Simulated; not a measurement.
# SrIn2O4: further runs on the relaxed cell, part 2 of 2

This session takes SrIn2O4 and sets out to see whether it has a gap, which orbitals make up the states near it and how charge is shared and get the carriers' masses.

DFT PBEsol, scalar-relativistic, plane waves, PAW. Earlier steps stand in the parts before.

## Step 4: Eigenvalues a small step from each edge

The input, input.yaml:

```yaml
crystal:
  lattice:
    - [9.8081781853, 0.0, 0.0]
    - [0.0, 3.2754061964, 0.0]
    - [0.0, 0.0, 11.5015978655]
  atoms:
    - { symbol: Sr, position: [0.7558639726, 0.25, 0.3473319413] }
    - { symbol: Sr, position: [0.2441360274, 0.75, 0.6526680587] }
    - { symbol: Sr, position: [0.2558639726, 0.25, 0.1526680587] }
    - { symbol: Sr, position: [0.7441360274, 0.75, 0.8473319413] }
    - { symbol: In, position: [0.4188033483, 0.25, 0.8937949867] }
    - { symbol: In, position: [0.5811966517, 0.75, 0.1062050133] }
    - { symbol: In, position: [0.9188033483, 0.25, 0.6062050133] }
    - { symbol: In, position: [0.0811966517, 0.75, 0.3937949867] }
    - { symbol: In, position: [0.42993649, 0.25, 0.3888751065] }
    - { symbol: In, position: [0.57006351, 0.75, 0.6111248935] }
    - { symbol: In, position: [0.92993649, 0.25, 0.1111248935] }
    - { symbol: In, position: [0.07006351, 0.75, 0.8888751065] }
    - { symbol: O, position: [0.2067318356, 0.25, 0.831525502] }
    - { symbol: O, position: [0.7932681644, 0.75, 0.168474498] }
    - { symbol: O, position: [0.7067318356, 0.25, 0.668474498] }
    - { symbol: O, position: [0.2932681644, 0.75, 0.331525502] }
    - { symbol: O, position: [0.1219928436, 0.25, 0.5215958673] }
    - { symbol: O, position: [0.8780071564, 0.75, 0.4784041327] }
    - { symbol: O, position: [0.6219928436, 0.25, 0.9784041327] }
    - { symbol: O, position: [0.3780071564, 0.75, 0.0215958673] }
    - { symbol: O, position: [0.5228896404, 0.25, 0.2174118315] }
    - { symbol: O, position: [0.4771103596, 0.75, 0.7825881685] }
    - { symbol: O, position: [0.0228896404, 0.25, 0.2825881685] }
    - { symbol: O, position: [0.9771103596, 0.75, 0.7174118315] }
    - { symbol: O, position: [0.4185630272, 0.25, 0.5749409054] }
    - { symbol: O, position: [0.5814369728, 0.75, 0.4250590946] }
    - { symbol: O, position: [0.9185630272, 0.25, 0.9250590946] }
    - { symbol: O, position: [0.0814369728, 0.75, 0.0749409054] }
basis:
  ecutwfc: 420
kpoints:
  mp_grid: { grid: [4, 8, 4] }
hamiltonian:
  xc: pbesol
scf:
  occupations: { method: gaussian, width: 0.02 }
output:
  forces: false
  stress: false
  eigenvalues: true
  eigenstates:
    kpoints:
      - [-0.005208, 0.182292, 0.390625]
      - [0.026012401, 0.182292, 0.390625]
      - [-0.036428401, 0.182292, 0.390625]
      - [-0.005208, 0.192717942, 0.390625]
      - [-0.005208, 0.171866058, 0.390625]
      - [-0.005208, 0.182292, 0.427235723]
      - [-0.005208, 0.182292, 0.354014277]
      - [0.016868157, 0.189664254, 0.390625]
      - [-0.027284157, 0.174919746, 0.390625]
      - [0.016868157, 0.182292, 0.416512691]
      - [-0.027284157, 0.182292, 0.364737309]
      - [-0.005208, 0.189664254, 0.416512691]
      - [-0.005208, 0.174919746, 0.364737309]
      - [0.012817107, 0.18831142, 0.411762211]
      - [-0.023233107, 0.17627258, 0.369487789]
      - [0.0, 0.0, 0.0]
      - [0.031220401, 0.0, 0.0]
      - [-0.031220401, 0.0, 0.0]
      - [0.0, 0.010425942, 0.0]
      - [0.0, -0.010425942, 0.0]
      - [0.0, 0.0, 0.036610723]
      - [0.0, 0.0, -0.036610723]
      - [0.022076157, 0.007372254, 0.0]
      - [-0.022076157, -0.007372254, 0.0]
      - [0.022076157, 0.0, 0.025887691]
      - [-0.022076157, 0.0, -0.025887691]
      - [0.0, 0.007372254, 0.025887691]
      - [0.0, -0.007372254, -0.025887691]
      - [0.018025107, 0.00601942, 0.021137211]
      - [-0.018025107, -0.00601942, -0.021137211]
    e_range: [-3.455862, 3.455862]
checkpoint:
  read: start.run
  write: ck
  compress: false
  write_wavefunctions: false
  write_every: 100000
```

Run with:

```sh
> dft run input.yaml --threads 8 --pin off --max-ram 22528MiB --backend cpu --events-out ev --progress --plain --runs-dir out
```

Standard output:

```text
Warning: checkpoint.read: basis.xc_grid differs: saved 2, current 1 (points along each axis for each point of the dense box; where the key is left out runs that use forces, runs that use the stress, dielectric runs by a finite field, finite-displacement phonons, runs of phonons.displacement_patterns under a GGA or a meta-GGA, phonons by method: dfpt, dielectric runs by the response, runs on support functions, runs on PAW files under a meta-GGA or a hybrid on one, runs at kind: all_electron or under a hybrid on a GGA, runs under a text's formulas of a gradient, and runs on PAW files that evaluate rPW86 or Becke's exchange or LYP's correlation can take a finer level, which can go by the root key accuracy; a number is taken as typed: the saved number, typed, holds this deck to the state's level, where the deck is accepted there); the SCF iterates at this deck's level from the saved density; a trajectory continued from that state goes on on another energy surface; basis.xc_grid: 2, typed and accepted, keeps it on the saved one
Warning: RAYON_NUM_THREADS=8 ignored (pool sized by the plan → 8); use --threads N
Engine: dft, x86_64-unknown-linux-gnu
Pseudopotentials: kind: paw
Pseudopotential: Sr, paw, valence charge 10, recommended cutoff 420 eV (normal), Sr.paw
Pseudopotential: In, paw, valence charge 13, recommended cutoff 420 eV (normal), In.paw
Pseudopotential: O, paw, valence charge 6, recommended cutoff 420 eV (normal), O.paw
Functional definition: PBEsol
  exchange = pbesol_x
  correlation = pbesol_c
Crystal: 28 atoms, lattice volume = 369.498 Å³
Basis set: ecut = 420 eV, 7261 PW (Γ)
Bands: 148, of which v1, the nominal top of the filled ones, is band 120 counted from 1 (119 counted from 0)
Symmetry: 8 space group operations
Space group: Pnma (ITA 62), of the structure as read, at distance tolerance 7.2e-5 Å
k-points: 45 of 128
Non-local potential: Sr, projectors of the file, l = 0: 3, l = 1: 2, l = 2: 2
Non-local potential: In, projectors of the file, l = 0: 2, l = 1: 2, l = 2: 2, l = 3: 2
Non-local potential: O, projectors of the file, l = 0: 2, l = 1: 2, l = 2: 1
PAW form: soft (Blöchl's): semilocal exchange-correlation on the pseudo side does not see the compensation charge
PAW frozen core: Sr, regenerated for the run's functional, and the local potential with it (the file was generated under x = pbe(κ = 0.804, μ = 0.2195149727645171), c = pbe(β = 0.06672455060314922))
PAW frozen core: In, regenerated for the run's functional, and the local potential with it (the file was generated under x = pbe(κ = 0.804, μ = 0.2195149727645171), c = pbe(β = 0.06672455060314922))
PAW frozen core: O, regenerated for the run's functional, and the local potential with it (the file was generated under x = pbe(κ = 0.804, μ = 0.2195149727645171), c = pbe(β = 0.06672455060314922))
PAW one-centre angular grid: Sr, 110 points (default); XC on 64 Gauss nodes
PAW one-centre angular grid: In, 590 points (default); XC on 64 Gauss nodes
PAW one-centre angular grid: O, 110 points (default); XC on 64 Gauss nodes
Initial density: read from a saved state, or passed on in memory by an earlier SCF of this step, an earlier step, the calling program or the single point that the run made first
Initial wavefunctions: pseudopotential atomic-orbital guess
Functional: x = pbesol(κ = 0.804, μ = 0.12345679012345678), c = pbesol(β = 0.046)
iter 1 solved again at ethr=4.74e-7 eV; its pass at ethr=3.10e-3 eV (dr2=1.14e-3 eV) is discarded
SCF iter   1: F=—  HF=-67161.990532 eV  |F-HF|=—  |Δ(HF+E_count)|=         —  Δρ=3.04e-6  dr2=3.45e-8  ethr=4.74e-7  ⟨swp⟩=4.8  Hψ=52186  notcnv=0
eigensolver tolerance schedule: the retry pair's looser diagonalisation over-reported the residual by 32993.62 of it (diagonalisation noise at an unbounded share of the residual, at the tolerance the schedule requests for it); recorded, not acted on — ethr = c·dr2/N_el stays at c = 1.0e-1
preconditioner: auto → Resta (q_TF=auto, 2.539 Å⁻¹)  ε∞=4.5  [insulator: Δε(μ)=1.962 eV  Ē_g=15.706 eV  σ=0.020 eV  W_gap=1.00  n_scr=104 (ndim 8)  ℏωp=29.4 eV  f_vac=0.002  D(μ)=0.00/eV (n_scr^D=0)  ε∞_Penn≈4.5]
SCF iter   2: F=—  HF=-67161.990753 eV  |F-HF|=—  |Δ(HF+E_count)|=   2.21e-4  Δρ=1.54e-6  dr2=8.44e-9  ethr=1.44e-11  ⟨swp⟩=5.0  Hψ=34033  notcnv=0
iter 3 did not close the SCF: its close was put off for the readings that it lacked (scf_convergence_deferred on its scf_iter line)
SCF iter   3: F=-67161.990753 eV  HF=-67161.990753 eV  |F-HF|=8.73e-10  |Δ(HF+E_count)|=   2.42e-9  Δρ=6.56e-7  dr2=2.10e-9  ethr=3.52e-12  ⟨swp⟩=2.4  Hψ=11234  notcnv=0
iter 4 did not close the SCF: its close was put off for the readings that it lacked (scf_convergence_deferred on its scf_iter line)
SCF iter   4: F=-67161.990753 eV  HF=-67161.990753 eV  |F-HF|=1.46e-11  |Δ(HF+E_count)|=   1.21e-9  Δρ=2.34e-7  dr2=1.49e-10  ethr=1.00e-12  ⟨swp⟩=2.0  Hψ=10466  notcnv=0
iter 5 did not close the SCF: its close was put off for the readings that it lacked (scf_convergence_deferred on its scf_iter line)
SCF iter   5: F=-67161.990753 eV  HF=-67161.990753 eV  |F-HF|=2.91e-11  |Δ(HF+E_count)|=  1.46e-11  Δρ=6.89e-8  dr2=1.15e-11  ethr=1.00e-12  ⟨swp⟩=1.0  Hψ=6660  notcnv=0
iter 6 did not close the SCF: its close was put off for the readings that it lacked (scf_convergence_deferred on its scf_iter line)
SCF iter   6: F=-67161.990753 eV  HF=-67161.990753 eV  |F-HF|=1.46e-11  |Δ(HF+E_count)|=  2.91e-11  Δρ=1.53e-8  dr2=5.63e-13  ethr=1.00e-12  ⟨swp⟩=1.0  Hψ=6660  notcnv=0
SCF iter   7: F=-67161.990753 eV  HF=-67161.990753 eV  |F-HF|=0.00e0  |Δ(HF+E_count)|=  1.46e-11  Δρ=3.20e-9  dr2=4.18e-14  ethr=1.00e-12  ⟨swp⟩=1.0  Hψ=13500  notcnv=0
SCF 1 converged in 7 iterations: F = -67161.990753 eV  dr2 = 4.18e-14
NSCF: frozen V_eff on 30 k-points
SCF converged after 7 iterations
Free energy (F): -67161.990753 eV
Harris-Foulkes:  -67161.990753 eV  (|F-HF|=0.00e0)
Internal energy: -67161.990753 eV  (E = F + TS)
E sigma→0 (E₀):  -67161.990753 eV
Fermi energy:    10.188093 eV
--- Per-component energies (eV) ---
  E_band       = -40.552362
  E_kinetic    = 5749.597548
  E_local      = -14983.350262  (includes V_loc(G=0)·N_el)
  E_nonlocal   = 4566.490360
  E_hartree    = 5397.363576
  E_xc         = -3558.374306
  E_vxc        = -2942.325315  (∫ρ·V_xc dr)
  E_paw        = -45731.132295  (= ΣΔE_a)
  E_vpaw       = -3225.730518  (= ΣTr[D̂ρ^β])
  E_aug_tail   = 0.038662  (compensation charges beyond the density's cutoff)
  E_ewald      = -18605.613252
  E_core_change = 2.989216  (= ΣΔE_core)
  E_smearing   = -0.000000  (= −TS)
  E_closure    = 0.000000  (closes the sum)
  Σ components = -67161.990753   (vs F -67161.990753, Δ=0.00e0)
--- Band table (eV; the first three rows and the last of 45) ---
  k-point 0: bands = ["-22.8672", "-22.8667", "-22.8659", "-22.8659", "-8.0532", "-7.9320", "-7.8803", "-7.7203", "-7.7179", "-7.6080", "-7.4028", "-7.3958", "-7.3363", "-7.2270", "-7.1941", "-7.0544", "-6.9905", "-6.9282", "-6.9191", "-6.7928", "-4.7887", "-4.7533", "-4.6770", "-4.6714", "-4.5226", "-4.5211", "-4.4705", "-4.4694", "-4.4677", "-4.4654", "-4.4630", "-4.3054", "-3.1372", "-3.0836", "-3.0553", "-3.0412", "-3.0357", "-3.0302", "-2.9667", "-2.9426", "-2.9372", "-2.9244", "-2.9116", "-2.8862", "-2.8652", "-2.8556", "-2.8466", "-2.8394", "-2.7906", "-2.7817", "-2.7770", "-2.7330", "-2.7330", "-2.7329", "-2.7127", "-2.7079", "-2.6805", "-2.6784", "-2.6553", "-2.6029", "-2.5934", "-2.5875", "-2.5700", "-2.5675", "-2.4804", "-2.4750", "-2.4732", "-2.2947", "-2.2457", "-2.0979", "-1.9652", "-1.7004", "3.8946", "4.4159", "4.4825", "5.0764", "5.1435", "5.3356", "5.4626", "5.5907", "5.9222", "6.0332", "6.9204", "6.9227", "7.0299", "7.0587", "7.2059", "7.2448", "7.2580", "7.3608", "7.3909", "7.5398", "7.5475", "7.6349", "7.7121", "7.8190", "7.8363", "7.8581", "8.1604", "8.2547", "8.3377", "8.3401", "8.4822", "8.4893", "8.5322", "8.5578", "8.6620", "8.7213", "8.7626", "8.7881", "8.8631", "8.9248", "8.9534", "8.9845", "9.0061", "9.0084", "9.0085", "9.1072", "9.1351", "9.1712", "11.1689", "13.0828", "13.3704", "13.6979", "14.0131", "14.2823", "14.5282", "14.6412", "14.8383", "14.8855", "14.9522", "14.9868", "15.5236", "15.8360", "15.8829", "15.9855", "16.2037", "16.2562", "16.5014", "16.5799", "17.3001", "17.8393", "17.9777", "18.1713", "18.1791", "19.0034", "19.0258", "19.1473"]
  k-point 1: bands = ["-22.8671", "-22.8668", "-22.8659", "-22.8659", "-8.0315", "-7.9198", "-7.9184", "-7.7515", "-7.6872", "-7.6291", "-7.4240", "-7.3552", "-7.2906", "-7.2250", "-7.1995", "-7.1075", "-7.0146", "-6.8953", "-6.8784", "-6.8259", "-4.7707", "-4.7389", "-4.6912", "-4.6794", "-4.5224", "-4.4971", "-4.4773", "-4.4705", "-4.4697", "-4.4668", "-4.4636", "-4.3382", "-3.1113", "-3.0791", "-3.0582", "-3.0396", "-3.0367", "-3.0319", "-2.9535", "-2.9383", "-2.9350", "-2.9260", "-2.9082", "-2.8900", "-2.8728", "-2.8671", "-2.8430", "-2.8381", "-2.7964", "-2.7906", "-2.7685", "-2.7322", "-2.7264", "-2.7257", "-2.7110", "-2.7027", "-2.6827", "-2.6813", "-2.6604", "-2.6383", "-2.5917", "-2.5877", "-2.5694", "-2.5676", "-2.4858", "-2.4747", "-2.4734", "-2.3354", "-2.2264", "-2.0637", "-1.9308", "-1.7324", "3.9458", "4.2902", "4.5412", "4.9064", "5.2642", "5.4634", "5.4848", "5.5625", "5.9029", "6.0070", "6.8271", "6.8538", "7.0500", "7.1805", "7.2114", "7.2395", "7.2517", "7.4034", "7.4156", "7.5388", "7.6096", "7.6919", "7.7036", "7.8429", "7.8683", "7.8795", "8.0092", "8.1708", "8.1935", "8.4051", "8.4307", "8.5095", "8.5767", "8.6462", "8.6512", "8.7351", "8.7358", "8.7880", "8.8652", "8.8858", "8.9419", "8.9864", "9.0032", "9.0076", "9.0180", "9.1134", "9.1332", "9.1336", "11.4161", "12.6263", "13.5747", "13.8643", "13.9807", "14.2841", "14.3350", "14.6367", "14.8303", "14.8442", "15.0661", "15.1363", "15.5486", "15.8614", "15.9300", "15.9618", "16.1132", "16.2018", "16.4720", "16.5199", "17.3959", "17.9042", "17.9107", "18.0555", "18.3528", "18.9399", "18.9962", "19.0358"]
  k-point 2: bands = ["-22.8670", "-22.8670", "-22.8659", "-22.8659", "-7.9805", "-7.9805", "-7.8582", "-7.8582", "-7.6295", "-7.6295", "-7.4096", "-7.4096", "-7.2146", "-7.2146", "-7.1799", "-7.1799", "-6.9647", "-6.9647", "-6.8401", "-6.8401", "-4.7294", "-4.7294", "-4.7057", "-4.7057", "-4.5129", "-4.5129", "-4.4702", "-4.4702", "-4.4651", "-4.4651", "-4.4148", "-4.4148", "-3.0697", "-3.0697", "-3.0602", "-3.0602", "-3.0357", "-3.0357", "-2.9303", "-2.9303", "-2.9302", "-2.9302", "-2.8989", "-2.8989", "-2.8865", "-2.8865", "-2.8375", "-2.8375", "-2.8006", "-2.8006", "-2.7467", "-2.7467", "-2.7193", "-2.7193", "-2.6971", "-2.6971", "-2.6852", "-2.6852", "-2.6740", "-2.6740", "-2.5892", "-2.5892", "-2.5683", "-2.5683", "-2.4740", "-2.4740", "-2.4400", "-2.4400", "-2.1220", "-2.1220", "-1.8207", "-1.8207", "4.0908", "4.0908", "4.6884", "4.6884", "5.4555", "5.4555", "5.5239", "5.5239", "5.9285", "5.9285", "6.8015", "6.8015", "7.0893", "7.0893", "7.2291", "7.2291", "7.4273", "7.4273", "7.4800", "7.4800", "7.6742", "7.6742", "7.8025", "7.8025", "7.8800", "7.8800", "7.9927", "7.9927", "8.3090", "8.3090", "8.3801", "8.3801", "8.6148", "8.6148", "8.7305", "8.7305", "8.7657", "8.7657", "8.9114", "8.9114", "8.9900", "8.9900", "8.9951", "8.9951", "9.0206", "9.0206", "9.1255", "9.1255", "11.9812", "11.9812", "13.8115", "13.8115", "14.0521", "14.0521", "14.4837", "14.4837", "14.8501", "14.8501", "15.1861", "15.1861", "15.7339", "15.7339", "15.8812", "15.8812", "16.2195", "16.2195", "16.3939", "16.3939", "17.6244", "17.6244", "18.0468", "18.0468", "18.5900", "18.5900", "18.9439", "18.9439"]
  k-point 44: bands = ["-22.7319", "-22.7319", "-22.7319", "-22.7319", "-7.6848", "-7.6848", "-7.6848", "-7.6848", "-7.2756", "-7.2756", "-7.2756", "-7.2756", "-7.1324", "-7.1324", "-7.1324", "-7.1324", "-6.9432", "-6.9432", "-6.9432", "-6.9432", "-5.0415", "-5.0415", "-5.0415", "-5.0415", "-4.9774", "-4.9774", "-4.9774", "-4.9774", "-4.8004", "-4.8004", "-4.8004", "-4.8004", "-2.9948", "-2.9948", "-2.9948", "-2.9948", "-2.9466", "-2.9466", "-2.9466", "-2.9466", "-2.8062", "-2.8062", "-2.8062", "-2.8062", "-2.7651", "-2.7651", "-2.7651", "-2.7651", "-2.6926", "-2.6926", "-2.6926", "-2.6926", "-2.5936", "-2.5936", "-2.5936", "-2.5936", "-2.5684", "-2.5684", "-2.5684", "-2.5684", "-2.4336", "-2.4336", "-2.4336", "-2.4336", "-2.0151", "-2.0151", "-2.0151", "-2.0151", "-1.6770", "-1.6770", "-1.6770", "-1.6770", "4.4347", "4.4347", "4.4347", "4.4347", "4.6318", "4.6318", "4.6318", "4.6318", "5.6795", "5.6795", "5.6795", "5.6795", "6.1556", "6.1556", "6.1556", "6.1556", "6.6079", "6.6079", "6.6079", "6.6079", "7.0534", "7.0534", "7.0534", "7.0534", "7.4686", "7.4686", "7.4686", "7.4686", "8.1863", "8.1863", "8.1863", "8.1863", "8.2198", "8.2198", "8.2198", "8.2198", "8.4274", "8.4274", "8.4274", "8.4274", "8.8900", "8.8900", "8.8900", "8.8900", "9.1060", "9.1060", "9.1060", "9.1060", "14.8609", "14.8609", "14.8609", "14.8609", "15.2143", "15.2143", "15.2143", "15.2143", "16.2232", "16.2232", "16.2232", "16.2232", "16.6936", "16.6936", "16.6936", "16.6936", "17.3866", "17.3866", "17.3866", "17.3866", "17.6060", "17.6060", "17.6060", "17.6060", "18.5240", "18.5240", "18.5240", "18.5240"]
```

It took 34 s on 8 threads of Oxide Virtual Turin-like (Zen 5), shared host; peak memory 3.4 GiB.

The search puts the valence top at k = (-0.005, 0.182, 0.391) and the conduction bottom at (0.000, 0.000, 0.000), 1.96 eV apart.

Curvature masses (electron masses; step 0.02 1/Å; n/a where the band is flat or the point is no extremum):

| carrier | band | x | y | z | [110] | [101] | [011] | [111] |
| --- | --- | --- | --- | --- | --- | --- | --- | --- |
| hole | 120 | 17.73 | 2.67 | 1.04 | 4.72 | 1.95 | 6.28 | 8.12 |
| electron | 121 | 0.23 | 0.22 | 0.26 | 0.23 | 0.25 | 0.24 | 0.24 |

Spin-orbit coupling is left out. With atoms this heavy it can split or remix the bands at the edges, so these masses can change.

## Step 5: Summary of results

This closing draws on all 2 parts.

| quantity | value |
| --- | --- |
| gap | 1.96 eV, indirect on the path |
| gap over the zone | 1.96 eV, indirect |
| valence top, conduction bottom (fractional k) | (-0.005, 0.182, 0.391), (0.000, 0.000, 0.000) |
| hole masses | 1.04 to 17.73 m0 along the directions sampled |
| electron masses | 0.22 to 0.26 m0 along the directions sampled |

In words: The gap is 1.96 eV, with the valence top between T and Z and the conduction bottom at Γ on the path. Of the projected weight, the top eV of the valence band is O 2p (96 %), and the lowest eV of the conduction band In 5s (31 %) and O 2s (24 %). A measured gap of SrIn2O4 is 3.67 eV (optical; powder; “Optimizing accuracy and efficacy in data-driven materials discovery for the solar production of hydrogen”, 2021, arxiv:2102.01154); the calculated 1.96 eV misses it by -1.71 eV. 2 values of this kind are on record (3.67 to 3.8 eV); this one was drawn at random. It is a Kohn-Sham gap, without temperature or zero-point motion. Semilocal functionals usually fall short of measured gaps. Electron masses come out at 0.22 to 0.26 and hole masses at 1.04 to 17.73 m0. These cover the sampled directions only.
